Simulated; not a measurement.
# ScHg3: one candidate structure, part 3 of 3

Aim: relax ScHg3 from this start, structure reported for this formula (P6_3/mmc, No. 194), and see where it ends.

DFT PBE, scalar-relativistic, plane waves, PAW.

## Step 4: The relaxation

input.yaml

```yaml
crystal:
  lattice:
    - [6.45766325, 0.0, 0.0]
    - [-3.228831625, 5.5925004236, 0.0]
    - [0.0, 0.0, 4.8852387136]
  atoms:
    - { symbol: Sc, position: [0.3333333333, 0.6666666667, 0.25] }
    - { symbol: Sc, position: [0.6666666667, 0.3333333333, 0.75] }
    - { symbol: Hg, position: [0.8312183009, 0.6624366019, 0.25] }
    - { symbol: Hg, position: [0.1687816991, 0.8312183009, 0.75] }
    - { symbol: Hg, position: [0.3375633981, 0.1687816991, 0.25] }
    - { symbol: Hg, position: [0.1687816991, 0.3375633981, 0.75] }
    - { symbol: Hg, position: [0.8312183009, 0.1687816991, 0.25] }
    - { symbol: Hg, position: [0.6624366019, 0.8312183009, 0.75] }
basis:
  ecutwfc: 420
kpoints:
  mp_grid: { grid: [6, 6, 8] }
hamiltonian:
  xc: pbe
scf:
  occupations: { method: gaussian, width: 0.1 }
output:
  forces: true
  stress: true
  eigenvalues: true
relax:
  adjacent_minimum: "off"
  f_tol: 0.01
  max_steps: 80
  cell: { stress_tol: 0.05 }
```

Command:

```bash
$ dft run input.yaml --threads 1 --pin off --max-ram 2560MiB --backend cpu --events-out ev --progress --plain --runs-dir out
```

The program printed:

```text
Warning: RAYON_NUM_THREADS=1 ignored (pool sized by the plan → 1); use --threads N
Engine: dft, x86_64-unknown-linux-gnu
Pseudopotentials: kind: paw
Pseudopotential: Sc, paw, valence charge 11, recommended cutoff 420 eV (normal), Sc.paw
Pseudopotential: Hg, paw, valence charge 20, recommended cutoff 420 eV (normal), Hg.paw
Functional definition: PBE
  parameter kappa = 0.804
  parameter beta = 0.06672455060314922
  exchange = pbe_x(kappa = kappa, mu = beta*pi^2/3)
  correlation = pbe_c(beta = beta)
Crystal: 8 atoms, lattice volume = 176.428 Å³
Basis set: ecut = 420 eV, 3461 PW (Γ), exchange–correlation on 90×90×72 points (8 copies of the dense FFT grid, shifted against one another)
Bands: 86, of which v1, the nominal top of the filled ones, is band 71 counted from 1 (70 counted from 0)
Symmetry: 24 space group operations
Space group: P63/mmc (ITA 194), of the structure as read, at distance tolerance 5.6e-5 Å
k-points: 35 of 288
Non-local potential: Sc, projectors of the file, l = 0: 3, l = 1: 2, l = 2: 3, l = 3: 1
Non-local potential: Hg, projectors of the file, l = 0: 3, l = 1: 2, l = 2: 2, l = 3: 1
PAW form: soft (Blöchl's): semilocal exchange-correlation on the pseudo side does not see the compensation charge
PAW one-centre angular grid: Sc, 590 points (default); XC on 64 Gauss nodes
PAW one-centre angular grid: Hg, 590 points (default); XC on 64 Gauss nodes
Initial density: superposition of atomic densities (neutral atoms: chi_scale 0, normalization atom), corrected by the library's trained network
Initial wavefunctions: pseudopotential atomic-orbital guess
Functional: x = pbe(κ = 0.804, μ = 0.2195149727645171), c = pbe(β = 0.06672455060314922)
SCF iter   1: F=—  HF=-87154.286247 eV  |F-HF|=—  |Δ(HF+E_count)|=         —  Δρ=3.06e-3  dr2=3.95e-2  ethr=1.77e-3  ⟨swp⟩=5.7  Hψ=9392  notcnv=0  defer=7
preconditioner: auto → Kerker (q_TF=auto, 2.631 Å⁻¹)  [metal: Δε(μ)=0.015 eV  Ē_g=8.748 eV  σ=0.100 eV  W_gap=0.08  n_scr=58 (ndim 8)  ℏωp=24.7 eV  f_vac=0.000  D(μ)=5.13/eV (n_scr^D=32)]
SCF iter   2: F=—  HF=-87154.286141 eV  |F-HF|=—  |Δ(HF+E_count)|=   1.06e-4  Δρ=1.89e-3  dr2=1.74e-2  ethr=2.78e-5  ⟨swp⟩=1.7  Hψ=3506  notcnv=0  defer=10
SCF iter   3: F=—  HF=-87154.283483 eV  |F-HF|=—  |Δ(HF+E_count)|=   2.66e-3  Δρ=3.59e-4  dr2=2.56e-4  ethr=1.22e-5  ⟨swp⟩=2.0  Hψ=3089  notcnv=0  defer=10
SCF iter   4: F=—  HF=-87154.283509 eV  |F-HF|=—  |Δ(HF+E_count)|=   2.59e-5  Δρ=1.04e-4  dr2=5.12e-5  ethr=1.80e-7  ⟨swp⟩=2.0  Hψ=4441  notcnv=0  defer=10
SCF iter   5: F=—  HF=-87154.283410 eV  |F-HF|=—  |Δ(HF+E_count)|=   9.92e-5  Δρ=3.39e-5  dr2=4.87e-6  ethr=3.61e-8  ⟨swp⟩=2.0  Hψ=3112  notcnv=0  defer=10
SCF iter   6: F=—  HF=-87154.283410 eV  |F-HF|=—  |Δ(HF+E_count)|=   4.17e-7  Δρ=1.25e-5  dr2=4.61e-7  ethr=3.43e-9  ⟨swp⟩=2.0  Hψ=4153  notcnv=0  defer=10
SCF iter   7: F=-87154.283410 eV  HF=-87154.283410 eV  |F-HF|=2.59e-8  |Δ(HF+E_count)|=   3.14e-8  Δρ=4.69e-6  dr2=5.03e-8  ethr=7.04e-11  ⟨swp⟩=8.3  Hψ=11496  notcnv=0
SCF 1 converged in 7 iterations: F = -87154.283410 eV  dr2 = 5.03e-8
relax step   1: F+E_penalty+E_count = -87154.28340964 eV  Δ(F+E_penalty+E_count) = +0.000e0 eV  max|allowed force component| = 5.741e-2 eV/Å  Δτ_max = 0.0000 Å  P = +0.274 GPa  Ω = 176.428 Å³  (7 SCF iters, dr2 threshold 1.00e-7 eV, accepted)
Crystal: 8 atoms, lattice volume = 177.809 Å³
Basis set: ecut = 420 eV, 3485 PW (Γ), exchange–correlation on 90×90×72 points (8 copies of the dense FFT grid, shifted against one another)
Initial density: handed on by an earlier stage of this run
Initial wavefunctions: those handed on with the density
iter 1 solved again at ethr=7.45e-6 eV; its pass at ethr=3.10e-3 eV (dr2=1.06e-2 eV) is discarded
SCF iter   1: F=—  HF=-87154.287812 eV  |F-HF|=—  |Δ(HF+E_count)|=         —  Δρ=1.38e-3  dr2=1.10e-2  ethr=7.45e-6  ⟨swp⟩=1.2  Hψ=11703  notcnv=0
preconditioner: auto → Kerker (q_TF=auto, 2.628 Å⁻¹)  [metal: Δε(μ)=0.019 eV  Ē_g=8.671 eV  σ=0.100 eV  W_gap=0.11  n_scr=58 (ndim 8)  ℏωp=24.6 eV  f_vac=0.000  D(μ)=5.20/eV (n_scr^D=32)]
SCF iter   2: F=—  HF=-87154.286575 eV  |F-HF|=—  |Δ(HF+E_count)|=   1.24e-3  Δρ=7.83e-4  dr2=4.34e-3  ethr=7.45e-6  ⟨swp⟩=1.0  Hψ=3010  notcnv=0
SCF iter   3: F=—  HF=-87154.285810 eV  |F-HF|=—  |Δ(HF+E_count)|=   7.66e-4  Δρ=1.64e-4  dr2=1.22e-4  ethr=3.06e-6  ⟨swp⟩=2.5  Hψ=4202  notcnv=0
SCF iter   4: F=—  HF=-87154.285713 eV  |F-HF|=—  |Δ(HF+E_count)|=   9.62e-5  Δρ=5.24e-5  dr2=1.47e-5  ethr=8.61e-8  ⟨swp⟩=2.0  Hψ=3631  notcnv=0
SCF iter   5: F=—  HF=-87154.285711 eV  |F-HF|=—  |Δ(HF+E_count)|=   2.22e-6  Δρ=1.86e-5  dr2=8.37e-7  ethr=1.04e-8  ⟨swp⟩=2.0  Hψ=4317  notcnv=0
SCF iter   6: F=-87154.285711 eV  HF=-87154.285711 eV  |F-HF|=2.10e-9  |Δ(HF+E_count)|=   1.14e-7  Δρ=5.15e-6  dr2=5.28e-8  ethr=3.10e-10  ⟨swp⟩=5.5  Hψ=10368  notcnv=0
SCF 2 converged in 6 iterations: F = -87154.285711 eV  dr2 = 5.28e-8
relax step   2: F+E_penalty+E_count = -87154.28571127 eV  Δ(F+E_penalty+E_count) = -2.302e-3 eV  max|allowed force component| = 3.232e-2 eV/Å  Δτ_max = 0.0132 Å  P = -0.163 GPa  Ω = 177.809 Å³  energy of the carried Pulay correction = -4.131e-4 eV  (6 SCF iters, dr2 threshold 4.40e-7 eV, accepted)
Crystal: 8 atoms, lattice volume = 177.323 Å³
Basis set: ecut = 420 eV, 3473 PW (Γ), exchange–correlation on 90×90×72 points (8 copies of the dense FFT grid, shifted against one another)
iter 1 solved again at ethr=1.04e-6 eV; its pass at ethr=3.10e-3 eV (dr2=1.47e-3 eV) is discarded
SCF iter   1: F=—  HF=-87154.286985 eV  |F-HF|=—  |Δ(HF+E_count)|=         —  Δρ=4.93e-4  dr2=1.52e-3  ethr=1.04e-6  ⟨swp⟩=2.5  Hψ=10569  notcnv=0
preconditioner: auto → Kerker (q_TF=auto, 2.629 Å⁻¹)  [metal: Δε(μ)=0.020 eV  Ē_g=8.654 eV  σ=0.100 eV  W_gap=0.11  n_scr=58 (ndim 8)  ℏωp=24.6 eV  f_vac=0.000  D(μ)=5.25/eV (n_scr^D=32)]
SCF iter   2: F=—  HF=-87154.286820 eV  |F-HF|=—  |Δ(HF+E_count)|=   1.65e-4  Δρ=2.73e-4  dr2=5.79e-4  ethr=1.04e-6  ⟨swp⟩=1.0  Hψ=3010  notcnv=0
SCF iter   3: F=—  HF=-87154.286710 eV  |F-HF|=—  |Δ(HF+E_count)|=   1.10e-4  Δρ=5.21e-5  dr2=1.97e-5  ethr=4.08e-7  ⟨swp⟩=2.3  Hψ=3924  notcnv=0
SCF iter   4: F=—  HF=-87154.286619 eV  |F-HF|=—  |Δ(HF+E_count)|=   9.12e-5  Δρ=2.23e-5  dr2=1.80e-6  ethr=1.39e-8  ⟨swp⟩=2.0  Hψ=3666  notcnv=0
SCF iter   5: F=—  HF=-87154.286619 eV  |F-HF|=—  |Δ(HF+E_count)|=   2.45e-7  Δρ=8.11e-6  dr2=1.67e-7  ethr=1.27e-9  ⟨swp⟩=2.0  Hψ=4350  notcnv=0
SCF iter   6: F=-87154.286619 eV  HF=-87154.286619 eV  |F-HF|=1.83e-9  |Δ(HF+E_count)|=   2.55e-9  Δρ=1.79e-6  dr2=6.54e-9  ethr=1.04e-10  ⟨swp⟩=4.0  Hψ=8332  notcnv=0
SCF 3 converged in 6 iterations: F = -87154.286619 eV  dr2 = 6.54e-9
relax step   3: F+E_penalty+E_count = -87154.28661855 eV  Δ(F+E_penalty+E_count) = -9.073e-4 eV  max|allowed force component| = 5.053e-3 eV/Å  Δτ_max = 0.0041 Å  P = -0.003 GPa  Ω = 177.323 Å³  energy of the carried Pulay correction = -2.682e-4 eV  (6 SCF iters, dr2 threshold 1.47e-7 eV, accepted)
Initial wavefunctions: pseudopotential atomic-orbital guess (no wavefunctions were taken with the density)
iter 1 solved again at ethr=2.13e-8 eV; its pass at ethr=3.10e-3 eV (dr2=3.03e-5 eV) is discarded
SCF iter   1: F=—  HF=-87154.286683 eV  |F-HF|=—  |Δ(HF+E_count)|=         —  Δρ=1.65e-4  dr2=1.05e-6  ethr=2.13e-8  ⟨swp⟩=3.3  Hψ=16635  notcnv=0
preconditioner: auto → Kerker (q_TF=auto, 2.629 Å⁻¹)  [metal: Δε(μ)=0.021 eV  Ē_g=8.663 eV  σ=0.100 eV  W_gap=0.12  n_scr=58 (ndim 8)  ℏωp=24.6 eV  f_vac=0.000  D(μ)=5.23/eV (n_scr^D=32)]
SCF iter   2: F=—  HF=-87154.286794 eV  |F-HF|=—  |Δ(HF+E_count)|=   1.11e-4  Δρ=8.37e-5  dr2=2.74e-7  ethr=7.42e-10  ⟨swp⟩=1.3  Hψ=3024  notcnv=0
SCF iter   3: F=—  HF=-87154.286859 eV  |F-HF|=—  |Δ(HF+E_count)|=   6.50e-5  Δρ=6.48e-7  dr2=7.99e-10  ethr=1.93e-10  ⟨swp⟩=1.9  Hψ=3104  notcnv=0
SCF iter   4: F=—  HF=-87154.286859 eV  |F-HF|=—  |Δ(HF+E_count)|=  1.60e-10  Δρ=3.17e-7  dr2=2.94e-10  ethr=1.00e-12  ⟨swp⟩=2.0  Hψ=3418  notcnv=0
iter 5 did not close the SCF: its close was put off for the readings that it lacked (scf_convergence_deferred on its scf_iter line)
SCF iter   5: F=-87154.286859 eV  HF=-87154.286859 eV  |F-HF|=2.91e-11  |Δ(HF+E_count)|=  1.46e-10  Δρ=8.51e-8  dr2=2.11e-11  ethr=1.00e-12  ⟨swp⟩=1.3  Hψ=3021  notcnv=0
SCF iter   6: F=-87154.286859 eV  HF=-87154.286859 eV  |F-HF|=4.37e-11  |Δ(HF+E_count)|=  4.37e-11  Δρ=1.83e-8  dr2=1.40e-12  ethr=1.00e-12  ⟨swp⟩=3.0  Hψ=7637  notcnv=0
SCF 4 converged in 6 iterations: F = -87154.286859 eV  dr2 = 1.40e-12
relax step   4: F+E_penalty+E_count = -87154.28685892 eV  Δ(F+E_penalty+E_count) = -2.404e-4 eV  max|allowed force component| = 5.047e-3 eV/Å  Δτ_max = 0.0000 Å  P = -0.003 GPa  Ω = 177.323 Å³  stress off target by 4.96e-2 GPa  SCF on the basis re-selected at this cell (its energy is not comparable with the rows above)  (6 SCF iters)
basis re-selected at this cell: Δ(F+E_penalty+E_count) = -2.404e-4 eV, ΔP = -0.001 GPa vs the last step (what re-selecting the basis moved, of the pressure what is left beyond the Pulay correction that the steps carried, after the strain that the cell walked since its last selection, with what the two solves' SCF thresholds leave and, on support functions, any second-order correction that the steps lacked; it is no measure of the basis error at this ecutwfc). This SCF's stress stands 4.96e-2 GPa from its target on what of the cell is left free (relax.cell.stress_tol is 5.00e-2 GPa) and its largest allowed force component is 5.05e-3 eV/Å (relax.f_tol is 1.00e-2 eV/Å): within both
SCF converged after 6 iterations
Free energy (F): -87154.286859 eV
Harris-Foulkes:  -87154.286859 eV  (|F-HF|=4.37e-11)
Internal energy: -87154.260731 eV  (E = F + TS)
E sigma→0 (E₀):  -87154.273795 eV
Entropy (-TS):   -0.026128 eV (-3.266 meV/atom)
Fermi energy:    15.088406 eV
--- Per-component energies (eV) ---
  E_band       = -2579.811759
  E_kinetic    = 4144.954570
  E_local      = -16755.474804  (includes V_loc(G=0)·N_el)
  E_nonlocal   = 590.337676
  E_hartree    = 7076.709329
  E_xc         = -1536.964727
  E_vxc        = -1840.077972  (∫ρ·V_xc dr)
  E_paw        = -61571.859261  (= ΣΔE_a)
  E_vpaw       = -2872.975451  (= ΣTr[D̂ρ^β])
  E_aug_tail   = 0.005561  (compensation charges beyond the density's cutoff)
  E_ewald      = -19101.969075
  E_smearing   = -0.026128  (= −TS)
  E_closure    = 0.000000  (closes the sum)
  Σ components = -87154.286859   (vs F -87154.286859, Δ=0.00e0)
--- Forces (eV/Å), atoms counted from 1 ---
  atom   1  Sc     0.00000000     0.00000000    -0.00000000
  atom   2  Sc     0.00000000    -0.00000000     0.00000000
  atom   3  Hg     0.00000000     0.00504695    -0.00000000
  atom   4  Hg    -0.00437079     0.00252348    -0.00000000
  atom   5  Hg    -0.00437079    -0.00252348     0.00000000
  atom   6  Hg    -0.00000000    -0.00504695     0.00000000
  atom   7  Hg     0.00437079    -0.00252348     0.00000000
  atom   8  Hg     0.00437079     0.00252348    -0.00000000
  max |Σ_I F_I| component: 1.95e-17 eV/Å
--- Stress (GPa, compression-positive) ---
        0.020020       0.000000      -0.000000
        0.000000       0.020020      -0.000000
       -0.000000      -0.000000      -0.049609
  P = ⅓ Tr σ = -0.0032 GPa (-0.032 kbar)
--- Band table (eV; the first three rows and the last of 35) ---
  k-point 0: bands = ["-100.2033", "-100.2024", "-100.2024", "-100.2018", "-100.2017", "-100.2017", "-48.6770", "-48.6655", "-48.6655", "-48.6466", "-48.6466", "-48.6389", "-48.6378", "-48.6288", "-48.6243", "-48.6243", "-48.6243", "-48.6243", "-48.6200", "-48.6105", "-48.6105", "-48.6061", "-48.6061", "-48.6028", "-35.3075", "-35.3068", "-13.9672", "-13.9621", "-13.9078", "-13.9078", "-13.9015", "-13.9015", "5.9018", "6.8618", "6.8773", "6.8999", "6.9193", "6.9193", "7.0755", "7.0755", "7.1695", "7.2403", "7.2403", "7.3506", "7.6010", "7.6010", "7.9325", "7.9325", "7.9962", "8.0094", "8.1213", "8.1213", "8.2081", "8.2081", "8.2793", "8.2793", "8.5072", "8.5072", "8.5369", "8.5369", "8.7207", "8.8899", "9.0134", "11.5456", "11.5456", "11.6945", "12.1322", "12.1322", "12.6248", "13.8926", "15.7424", "15.7424", "15.9808", "15.9808", "16.4398", "16.7599", "16.7599", "16.9906", "17.1861", "17.1861", "17.6942", "18.6731", "18.6731", "18.9560", "18.9560", "20.1704"]
  k-point 1: bands = ["-100.2033", "-100.2024", "-100.2024", "-100.2019", "-100.2017", "-100.2017", "-48.6757", "-48.6654", "-48.6654", "-48.6483", "-48.6483", "-48.6424", "-48.6354", "-48.6289", "-48.6235", "-48.6235", "-48.6233", "-48.6233", "-48.6193", "-48.6105", "-48.6105", "-48.6063", "-48.6063", "-48.6034", "-35.3075", "-35.3068", "-13.9674", "-13.9627", "-13.9075", "-13.9075", "-13.9017", "-13.9017", "6.0165", "6.8277", "6.8883", "6.9015", "6.9514", "6.9514", "6.9699", "6.9699", "7.2716", "7.3419", "7.3419", "7.4003", "7.5486", "7.5486", "7.7776", "8.0070", "8.0070", "8.1229", "8.1229", "8.1361", "8.1692", "8.1692", "8.3049", "8.3049", "8.3057", "8.3057", "8.7065", "8.7293", "8.7293", "8.8862", "8.9554", "11.3287", "11.6087", "11.6087", "12.2443", "12.2443", "12.7796", "13.6774", "15.5158", "15.5158", "15.7465", "15.7465", "16.7164", "16.7164", "16.9229", "16.9435", "17.1745", "17.1745", "17.8283", "18.1103", "18.1103", "18.8628", "18.8628", "20.2007"]
  k-point 2: bands = ["-100.2031", "-100.2023", "-100.2023", "-100.2020", "-100.2018", "-100.2018", "-48.6722", "-48.6648", "-48.6648", "-48.6522", "-48.6522", "-48.6476", "-48.6333", "-48.6293", "-48.6215", "-48.6215", "-48.6212", "-48.6212", "-48.6174", "-48.6105", "-48.6105", "-48.6069", "-48.6069", "-48.6053", "-35.3073", "-35.3068", "-13.9679", "-13.9643", "-13.9066", "-13.9066", "-13.9021", "-13.9021", "6.3295", "6.7615", "6.8817", "6.8817", "6.9341", "6.9857", "7.0400", "7.0400", "7.3951", "7.3951", "7.4047", "7.4047", "7.4441", "7.5116", "7.5450", "8.0544", "8.0544", "8.0890", "8.0890", "8.1729", "8.2253", "8.2253", "8.2428", "8.2428", "8.3439", "8.3439", "8.6069", "8.8491", "8.8491", "8.8587", "8.8757", "10.3824", "11.8120", "11.8120", "12.5460", "12.5460", "13.1902", "13.6346", "14.8317", "14.8317", "15.2027", "15.2027", "16.6599", "16.6599", "16.7740", "17.0408", "17.1172", "17.1172", "17.7354", "17.7354", "18.3204", "18.5413", "18.5413", "19.1773"]
  k-point 34: bands = ["-100.2024", "-100.2024", "-100.2022", "-100.2022", "-100.2021", "-100.2021", "-48.6614", "-48.6614", "-48.6601", "-48.6601", "-48.6586", "-48.6586", "-48.6253", "-48.6253", "-48.6215", "-48.6215", "-48.6171", "-48.6171", "-48.6137", "-48.6137", "-48.6114", "-48.6114", "-48.6108", "-48.6108", "-35.3070", "-35.3070", "-13.9678", "-13.9678", "-13.9049", "-13.9049", "-13.9047", "-13.9047", "7.0565", "7.0565", "7.1959", "7.1959", "7.2431", "7.2431", "7.3341", "7.3341", "7.5539", "7.5539", "7.6498", "7.6498", "7.7415", "7.7415", "7.7515", "7.7515", "7.8191", "7.8191", "7.9161", "7.9161", "7.9396", "7.9396", "8.1240", "8.1240", "8.1795", "8.1795", "8.4669", "8.4669", "8.7333", "8.7333", "9.7773", "9.7773", "10.2566", "10.2566", "10.7161", "10.7161", "14.8995", "14.8995", "15.0957", "15.0957", "15.5956", "15.5956", "16.2817", "16.2817", "16.5720", "16.5720", "17.2652", "17.2652", "17.8218", "17.8218", "19.3065", "19.3065", "21.0842", "21.0842"]
--- Relaxed structure (3 steps of the walk, 3 accepted, 1 SCFs on fresh bases) ---
  F+E_penalty+E_count = -87154.28685892 eV   max|allowed force component| = 5.047e-3 eV/Å   (the final SCF, on the basis selected at the relaxed cell)
  cell:  # Å, volume = 177.3233 Å³
    - [6.483928669609832, -1.1826571751224797e-33, -3.695803672257749e-35]
    - [-3.241964334804916, 5.615246944208352, -3.6560016574771464e-34]
    - [-2.7958849011760843e-35, -3.355061881411301e-34, 4.8703333059321725]
  atoms:
    - { symbol: Sc, position: [0.33333333333333337, 0.6666666666666669, 0.25000000000000006] }
    - { symbol: Sc, position: [0.6666666666666667, 0.3333333333333333, 0.7500000000000001] }
    - { symbol: Hg, position: [0.8304042125082303, 0.6608084250164605, 0.25000000000000006] }
    - { symbol: Hg, position: [0.16959578749176973, 0.8304042125082303, 0.7500000000000001] }
    - { symbol: Hg, position: [0.3391915749835395, 0.16959578749176976, 0.25000000000000006] }
    - { symbol: Hg, position: [0.16959578749176976, 0.3391915749835395, 0.7500000000000001] }
    - { symbol: Hg, position: [0.8304042125082303, 0.16959578749176976, 0.25000000000000006] }
    - { symbol: Hg, position: [0.6608084250164604, 0.8304042125082303, 0.7500000000000001] }
```

It took 67 s on 1 thread of Intel Xeon 6975P-C (Granite Rapids), shared host; peak memory 0.74 GiB.

Step by step:

```
step  E - E(step 1) (eV/cell)  largest force component (eV/Å)  pressure (GPa)  volume (Å³)
   1                   0.0000                          0.0574            0.27       176.43
   2                  -0.0023                          0.0323           -0.16       177.81
   3                  -0.0032                          0.0051            0.00       177.32
   4                  -0.0034                          0.0050            0.00       177.32
```

Step 1 is the start. Step 4 repeats the geometry before it on a plane-wave basis chosen anew for that cell, so its energy need not be comparable with the rows above.

|  | before | after | change |
| --- | --- | --- | --- |
| a (Å) | 6.458 | 6.484 | +0.4 % |
| b (Å) | 6.458 | 6.484 | +0.4 % |
| c (Å) | 4.885 | 4.870 | -0.3 % |
| volume (Å³/atom) | 22.05 | 22.17 | +0.5 % |
| shortest distance (Å) | 3.058 | 3.051 | -0.2 % |
| space group (0.01 Å) | P6_3/mmc | P6_3/mmc | same |

Forces and stress were held to the start's 24 operations: a distortion of lower symmetry was not tested.

## Step 5: A run with other settings

input.yaml

```yaml
crystal:
  lattice:
    - [6.4839286696, 0.0, 0.0]
    - [-3.2419643348, 5.6152469442, 0.0]
    - [0.0, 0.0, 4.8703333059]
  atoms:
    - { symbol: Sc, position: [0.3333333333, 0.6666666667, 0.25] }
    - { symbol: Sc, position: [0.6666666667, 0.3333333333, 0.75] }
    - { symbol: Hg, position: [0.8304042125, 0.660808425, 0.25] }
    - { symbol: Hg, position: [0.1695957875, 0.8304042125, 0.75] }
    - { symbol: Hg, position: [0.339191575, 0.1695957875, 0.25] }
    - { symbol: Hg, position: [0.1695957875, 0.339191575, 0.75] }
    - { symbol: Hg, position: [0.8304042125, 0.1695957875, 0.25] }
    - { symbol: Hg, position: [0.660808425, 0.8304042125, 0.75] }
basis:
  ecutwfc: 420
  ecutrho_ratio: 0
kpoints:
  mp_grid: { grid: [6, 6, 8] }
hamiltonian:
  xc: pbe
scf:
  occupations: { method: gaussian, width: 0.1 }
  max_iter: 100
output:
  forces: true
  eigenvalues: true
  stress: true
```

Command:

```bash
$ dft run input.yaml --threads 1 --pin off --max-ram 2560MiB --backend cpu --events-out ev --progress --plain --runs-dir out
```

The program printed:

```text
Error: invalid value for `basis.ecutrho_ratio`: must be in [1, 1024]; got 0
```

Wall time 0.06 s (1 thread of Intel Xeon 6975P-C (Granite Rapids), shared host); peak memory 0.09 GiB.

## Step 6: Why it ended so

The run ended at the input check. The line that matters: «invalid value for `basis.ecutrho_ratio`: must be in [1, 1024]; got 0»

The suspect setting: basis.ecutrho_ratio is 0. The program checks this value's range before starting, and it fails the check.

The cure: delete basis.ecutrho_ratio (the default then holds).

## Step 7: Results

The summary covers parts 1 to 3. Changes of volume or cell count from the first structure of part 1.

Formation energies count from the elements, computed with the same settings in runs not shown here.

| quantity | value |
| --- | --- |
| cell | a = 6.484 Å, b = 6.484 Å, c = 4.870 Å, α = 90.00°, β = 90.00°, γ = 120.00° |
| space group | P6_3/mmc (No. 194) |
| volume | 22.17 Å³/atom |
| gap on the mesh | none (metal) |
| formation energy from the elements | -0.250 eV/atom |

In words: The space group stayed P6_3/mmc, and from the first guess the volume went from 20.91 to 22.17 Å³/atom. With -0.25 eV/atom it lies under the elements, which doesn't yet make it stable against other compounds of them. Spin-orbit coupling is left out for Hg.
